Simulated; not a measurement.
# GaIr (Pm-3m): check of PAW against all-electron LAPW in Python

Aim: a check of PAW against all-electron LAPW, for GaIr (Pm-3m), run from a script.

Computed with the Python package of the program. The levels of theory stand in the script.

## (1) The structure

Symmetry: Pm-3m, No. 221, cubic system. Conventional cell: a = 3.004 Å, b = 3.004 Å, c = 3.004 Å, α = 90.00°, β = 90.00°, γ = 90.00°. Ga (site symmetry m-3m) is surrounded by 8 Ir at 2.60 Å. Ir (site symmetry m-3m) has 8 Ga at 2.60 Å as nearest neighbours.

The script holds or builds the structure itself.

## (2) The code

Contents of gair.py:

```python
# -*- coding: utf-8 -*-
import dft as az
from ase import Atoms
import numpy as np


def count_gap(report):
    # lowest empty less highest filled band, counting bands; zero where they overlap
    return max(report.get("gap_by_band_count_ev") or 0.0, 0.0)


def main():
    atoms = Atoms(
        ["Ga", "Ir"],
        scaled_positions=[
            (0.0, 0.0, 0.0),
            (0.5, 0.5, 0.5),
        ],
        cell=[
            (3.004, 0.0, 0.0),
            (0.0, 3.004, 0.0),
            (0.0, 0.0, 3.004),
        ],
        pbc=True,
    )
    crystal = az.Crystal.from_ase(atoms)

    setup = crystal.calculation()
    setup = setup.kpoints(density=3.4)
    setup = setup.functional("LDA").occupations(az.OccupationsMethod.FERMI_DIRAC, width=0.01)
    setup = setup.stress()
    setup = setup.forces()
    setup = setup.band_table()
    variants = {
        "PAW": setup.pseudopotentials("paw"),
        "LAPW": setup.pseudopotentials("all_electron", lapw=True),
    }
    rows = []
    for label, variant in variants.items():
        data = variant.run(threads=1, pin="off").report
        levels = np.array(data["eigenvalues_ev"][0]) - data["fermi_energy_ev"]
        print(label, "levels at the first k-point near E_F:", np.round(levels[np.abs(levels) < 5], 3))
        rows.append((label, data["n_electrons"], np.trace(data["stress_gpa"]) / 3, count_gap(data)))
    for row in rows:
        print("; ".join(f"{name} = {round(v, 4) if isinstance(v, float) else v}" for name, v in zip(["treatment", "electrons in bands", "P GPa", "gap by band count eV"], row)))


if __name__ == "__main__":
    main()
```

## (3) What the engine is handed

The package turns the script's settings into the engine's input (first run):

```yaml
crystal:
  lattice:
    - [3.004, 0.0, 0.0]
    - [0.0, 3.004, 0.0]
    - [0.0, 0.0, 3.004]
  atoms:
    - { symbol: Ga, position: [0.0, 0.0, 0.0] }
    - { symbol: Ir, position: [0.5, 0.5, 0.5] }
kpoints:
  mp_grid:
    kspacing: 0.29411764705882354
hamiltonian:
  xc: lda
  pseudopotentials:
    kind: paw
scf:
  occupations:
    method: fermi_dirac
    width: 0.01
output:
  forces: true
  stress: true
  eigenvalues: true
```

## (4) Running it

Command:

```sh
$ python gair.py
```

The log of the run:

```text
DeckWarning: basis.ecutwfc = 420 eV, auto-derived from the records' recommended cutoffs: set by Ga (normal level)
PAW levels at the first k-point near E_F: [-1.57  -1.57  -1.57   3.651  3.651  3.651]
LAPW levels at the first k-point near E_F: [-1.57  -1.57  -1.57   3.652  3.652  3.652]
treatment = PAW; electrons in bands = 30.0; P GPa = -1.1013; gap by band count eV = 0.0
treatment = LAPW; electrons in bands = 68.0; P GPa = -1.0583; gap by band count eV = 0.0
```

(Warnings from the package without file and line.)

It took 12 s on 1 thread of Intel Xeon Gold 6455B (Sapphire Rapids), shared host; peak memory 0.57 GiB.

## (5) Inputs of later runs

The engine's inputs for the other runs:

Run 2, against run 1:

```diff
@@ -15 +15,2 @@
-    kind: paw
+    kind: all_electron
+    lapw: {}
```

## (6) Run by run

One row for each of the 2 runs:

```
run    potentials  energy (eV/atom)  pressure (GPa)  SCF cycles  CPU time (s)
  1           paw        -7685.5851           -1.10           6          0.63
  2  all_electron      -268789.4792           -1.06          10            10
```

Energies are free energies F = E - TS of the smeared occupations. Totals hang on method, basis and potentials, so only like runs compare.

## (7) Results

| quantity | value |
| --- | --- |
| runs compared | 2 |
| difference in pressure | 0.04 GPa |

What this shows: PAW gives -1.101 GPa and LAPW -1.058 GPa, 0.043 GPa apart. They took 0.6 and 10.1 s of processor time. The mesh is modest for a metal, so energies can be off by several to tens of meV an atom and pressures by half a GPa or more; differences at equal mesh fare better. Pressure is positive in compression; the treatments may keep other shells as core, so totals and counts of electrons can differ. Spin-orbit coupling is left out, though heavy elements are present.
